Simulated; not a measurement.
# GaAs− (doublet): correlated methods under varied settings

What do other methods and options give for GaAs− (doublet) at this geometry, and how long do they take?

Computed with an electronic-structure code, Gaussian basis. Level: the settings change from run to run.

30 further runs of the same task are left out: 4 for a known fault of the program, 13 that didn't finish, 13 set aside as unsound or not needed.

**1. What is computed**

The geometry is a PBE0/def2-TZVPD stationary point (not a proven minimum) of the parent state, kept for this charge and spin. No spin-orbit coupling is included. The filled d shell of Ga, As may be among the frozen orbitals whatever the setting's name suggests; the logs give the count.

2 atoms, charge -1, spin multiplicity 2.

Atoms are counted from 1 here; the program's logs count them from 0.

Bond lengths: Ga1–As2 2.464 Å.

As a file:

```xyz
2
AsGa
Ga    0.0000    0.0000    0.0000
As    0.0000    0.0000    2.4641
```

**2. BCCD(T) on ROHF/aug-cc-pVDZ**

The input, in.yaml:

```yaml
crystal:
  periodic: [false, false, false]
  atoms:
    - {symbol: Ga, position_ang: [0.000000, 0.000000, 0.000000]}
    - {symbol: As, position_ang: [0.000000, 0.000000, 2.464100]}
basis:
  gaussian: {orbitals: aug-cc-pVDZ}
total_charge: -1
magnetization: {spin_polarized: false, initial_magnetization: 1}
correlation: {method: bccd_t, electrons: outside_noble_gas}
scf: {lower_state_search: off}
```

Started as:

```bash
> dft run in.yaml --threads 1 --pin off --events-out ev --progress --plain --max-ram 2393MiB
```

Standard output (excerpt; [...] marks lines left out):

```text
Functional definition: HF
  name "HF"
  cite "Fock, Z. Phys. 61, 126 (1930) doi:10.1007/BF01340294"
  parent pbe
[...]
839 factors; integrals over basis functions are off by at most 5.7e-4 eV
[...]
mean field -113128.29928484 eV, -4157.3883176024 hartree, gradient 2.5e-6 eV, S^2 0.750000; 0 other end points of the search recorded, 0 dependent functions left out
28 core orbitals not correlated: weight in the atoms' cores, before any rotation towards them, 0.999 or more for the frozen orbitals, at most 0.001 for the correlated occupied ones
reference -113128.29928484 eV, -4157.3883176024 hartree; 5, 4 occupied and 39, 40 virtual orbitals, 839 factors
second order -4.58985888 eV of doubles, -0.08720271 eV of singles
cycle   1  -4.86491498 eV  change   -1.9e-1 eV  update   1.3e-1
[...]
cycle  17  -5.12724147 eV  change    2.0e-6 eV  update   5.9e-6
perturbative correction -0.40089167 eV, -0.0147324970 hartree
Total energy: -113133.82741797 eV, -4157.5914727481 hartree
Checks for a lower state left out: stability, starts, cluster_reference, orbital_swaps, neighbouring_geometries, increment
```

Run time: 3.6 s. Hardware: 1 thread of Arm Neoverse V1, shared host.

From the report: correlation -5.5281 eV; largest double amplitude 0.06.

**3. HF/STO-3G**

The input, in.yaml:

```yaml
crystal:
  periodic: [false, false, false]
  atoms:
    - {symbol: Ga, position_ang: [0.000000, 0.000000, 0.000000]}
    - {symbol: As, position_ang: [0.000000, 0.000000, 2.464100]}
basis:
  gaussian: {orbitals: STO-3G, point_charges: [{charge: 1.00, position_ang: [4.153, -0.547, -0.540]}]}
total_charge: -1
magnetization: {spin_polarized: false, initial_magnetization: 1}
hamiltonian: {xc: hf}
output: {forces: true, orbitals: {seedname: orbitals}}
```

Launched as before.

Standard output (excerpt; [...] marks lines left out):

```text
Functional definition: HF
  name "HF"
  cite "Fock, Z. Phys. 61, 126 (1930) doi:10.1007/BF01340294"
  parent pbe
[...]
343 factors; integrals over basis functions are off by at most 1.8e-5 eV
[...]
mean field -111845.66940723 eV, -4110.2525389982 hartree, gradient 4.9e-8 eV, S^2 0.750000; 3 other end points of the search recorded, 0 dependent functions left out
[...]
reference -111845.66940723 eV, -4110.2525389982 hartree; 33, 32 occupied and 3, 4 virtual orbitals, 343 factors
Total energy: -111845.66940723 eV, -4110.2525389982 hartree
Atom 0 at     0.000000     0.000000     0.000000 Å, force     0.738389    -0.097255     6.915466 eV/Å
Atom 1 at     0.000000     0.000000     2.464100 Å, force     0.022174    -0.002921    -7.027516 eV/Å
Dipole moment:    -0.100807     0.013278     0.723397 e Å
```

Wall time 3.4 s (1 thread of Arm Neoverse V1, shared host).

**4. HF/STO-3G**

in.yaml: that of step 3 with these lines changed.

```diff
@@ -6,3 +6,3 @@
 basis:
-  gaussian: {orbitals: STO-3G, point_charges: [{charge: 1.00, position_ang: [4.153, -0.547, -0.540]}]}
+  gaussian: {orbitals: STO-3G}
 total_charge: -1
```

The command is unchanged.

Standard output (excerpt; [...] marks lines left out):

```text
Functional definition: HF
  name "HF"
  cite "Fock, Z. Phys. 61, 126 (1930) doi:10.1007/BF01340294"
  parent pbe
[...]
343 factors; integrals over basis functions are off by at most 1.8e-5 eV
[...]
mean field -111842.40334117 eV, -4110.1325132843 hartree, gradient 1.9e-8 eV, S^2 0.750000; 8 other end points of the search recorded, 0 dependent functions left out
[...]
reference -111842.40334117 eV, -4110.1325132843 hartree; 33, 32 occupied and 3, 4 virtual orbitals, 343 factors
Total energy: -111842.40334117 eV, -4110.1325132843 hartree
Atom 0 at     0.000000     0.000000     0.000000 Å, force     0.000000     0.000000     7.266662 eV/Å
Atom 1 at     0.000000     0.000000     2.464100 Å, force    -0.000000    -0.000000    -7.266662 eV/Å
Dipole moment:    -0.000000    -0.000000     0.542219 e Å
```

Run time: 4.3 s. Hardware: 1 thread of Arm Neoverse V1, shared host.

**5. BCCD on ROHF/STO-3G**

in.yaml: that of step 4 with these lines changed.

```diff
@@ -9,3 +9,4 @@
 magnetization: {spin_polarized: false, initial_magnetization: 1}
-hamiltonian: {xc: hf}
-output: {forces: true, orbitals: {seedname: orbitals}}
+correlation: {method: bccd, electrons: valence}
+scf: {lower_state_search: off}
+output: {forces: true}
```

Launched as before.

Standard output (excerpt; [...] marks lines left out):

```text
Functional definition: HF
  name "HF"
  cite "Fock, Z. Phys. 61, 126 (1930) doi:10.1007/BF01340294"
  parent pbe
[...]
343 factors; integrals over basis functions are off by at most 1.8e-5 eV
[...]
mean field -111842.40334117 eV, -4110.1325132843 hartree, gradient 1.4e-6 eV, S^2 0.750000; 1 other end points of the search recorded, 0 dependent functions left out
18 core orbitals not correlated: weight in the atoms' cores, before any rotation towards them, 0.999 or more for the frozen orbitals, at most 0.001 for the correlated occupied ones
reference -111842.40334117 eV, -4110.1325132843 hartree; 15, 14 occupied and 3, 4 virtual orbitals, 343 factors
second order -3.49746442 eV of doubles, -0.00039278 eV of singles
cycle   1  -3.09751944 eV  change    9.8e-2 eV  update   1.7e-1
[...]
cycle   9  -3.73984922 eV  change   -1.2e-8 eV  update   7.4e-9
WARN: these amplitudes may be one of several solutions (largest doubles amplitude 0.29, level shift 0.96 eV)
[...]
Total energy: -111846.14319039 eV, -4110.2699502080 hartree
Atom 0 at     0.000000     0.000000     0.000000 Å, force    -0.000000     0.000000     4.113081 eV/Å
Atom 1 at     0.000000     0.000000     2.464100 Å, force     0.000000    -0.000000    -4.113081 eV/Å
Dipole moment:    -0.000000    -0.000000     0.792249 e Å
Checks for a lower state left out: starts, cluster_reference, orbital_swaps, neighbouring_geometries, increment
```

It took 6 s on 1 thread of Arm Neoverse V1, shared host.

From the report: correlation -3.7398 eV; largest double amplitude 0.29. The report flags that the cluster equations may have other roots.

**6. CCSDT(Q)/B on UHF/6-31G**

The input, in.yaml:

```yaml
crystal:
  periodic: [false, false, false]
  atoms:
    - {symbol: Ga, position_ang: [0.000000, 0.000000, 0.000000]}
    - {symbol: As, position_ang: [0.000000, 0.000000, 2.464100]}
basis:
  gaussian: {orbitals: 6-31G, fitting: {mean_field: def2-universal-jkfit}, point_charges: [{charge: 0.50, position_ang: [3.990, -0.096, -0.029]}]}
total_charge: -1
magnetization: {spin_polarized: true, initial_magnetization: 1}
correlation: {method: ccsdt_q_b, electrons: outside_noble_gas}
```

The command is unchanged.

Standard output (excerpt; [...] marks lines left out):

```text
Functional definition: HF
  name "HF"
  cite "Fock, Z. Phys. 61, 126 (1930) doi:10.1007/BF01340294"
  parent pbe
[...]
532 factors; integrals over basis functions are off by at most 2.9e-3 eV
[...]
mean field -113113.86377778 eV, -4156.8578225028 hartree, gradient 2.5e-6 eV, S^2 1.232424; 24 other end points of the search recorded, 0 dependent functions left out
determinant -113113.86377778 eV, -4156.8578225028 hartree, with singles and doubles -113116.27390663 eV, -4156.9463931045 hartree
determinant -113113.70553844 eV, -4156.8520073143 hartree, with singles and doubles -113116.21839353 eV, -4156.9443530354 hartree
determinant -113113.48603700 eV, -4156.8439407852 hartree, with singles and doubles -113116.14170510 eV, -4156.9415347876 hartree
determinant -113113.38861618 eV, -4156.8403606360 hartree, with singles and doubles -113116.23506762 eV, -4156.9449657969 hartree
[...]
determinant -113113.70553844 eV, -4156.8520073143 hartree, with singles and doubles -113116.29853084 eV, -4156.9472980274 hartree
determinant -113113.48603700 eV, -4156.8439407852 hartree, with singles and doubles -113116.27388949 eV, -4156.9463924744 hartree
determinant -113113.38861618 eV, -4156.8403606360 hartree, with singles and doubles -113116.29404029 eV, -4156.9471330028 hartree
28 core orbitals not correlated: weight in the atoms' cores, before any rotation towards them, 0.998 or more for the frozen orbitals, at most 0.001 for the correlated occupied ones
reference -113113.38861618 eV, -4156.8403606360 hartree; 5, 4 occupied and 25, 26 virtual orbitals, 532 factors
second order -2.02130725 eV of doubles, -0.00000000 eV of singles
cycle   1  -2.28502074 eV  change   -2.6e-1 eV  update   1.3e-1
[...]
cycle  34  -3.12159401 eV  change    9.7e-7 eV  update   7.3e-7
perturbative correction -0.02507326 eV, -0.0009214255 hartree
Total energy: -113116.53528345 eV, -4156.9559985254 hartree
```

Run time: 80 s. Hardware: 1 thread of Arm Neoverse V1, shared host.

From the report: ⟨S²⟩ of the determinant 1.399 (pure doublet: 0.75); correlation -3.1467 eV; T1 0.140; largest double amplitude 0.21. The determinant is far from a pure spin state, so its energy mixes those of several spin states (harmless only where they are near-degenerate, as at dissociation).

**7. The runs in one table**

 † marks a result that the program doubts.

| level | correlated | functions | energy (eV) | time |
| --- | --- | --- | --- | --- |
| BCCD(T) on ROHF/aug-cc-pVDZ | outside noble gas | 72 | -113133.8274 | 3.6 s |
| HF/STO-3G (beside a point charge) |  | 36 | -111845.6694 | 3.4 s |
| HF/STO-3G |  | 36 | -111842.4033 | 4.3 s |
| BCCD on ROHF/STO-3G † | valence | 36 | -111846.1432 | 6 s |
| CCSDT(Q)/B on UHF/6-31G (beside a point charge) | outside noble gas | 58 | -113116.5353 | 80 s |

**8. Outcome**

| quantity | value |
| --- | --- |
| runs | 5 |
| quickest | HF/STO-3G (beside a point charge), 3.4 s |
| slowest | CCSDT(Q)/B on UHF/6-31G (beside a point charge), 80 s |

What this shows: Total energies in different bases, with other cores or another treatment of relativity can't be set against each other. CCSDT(Q)/B on UHF/6-31G (beside a point charge) took 23 times as long as HF/STO-3G (beside a point charge); the jobs differ in more than the method.
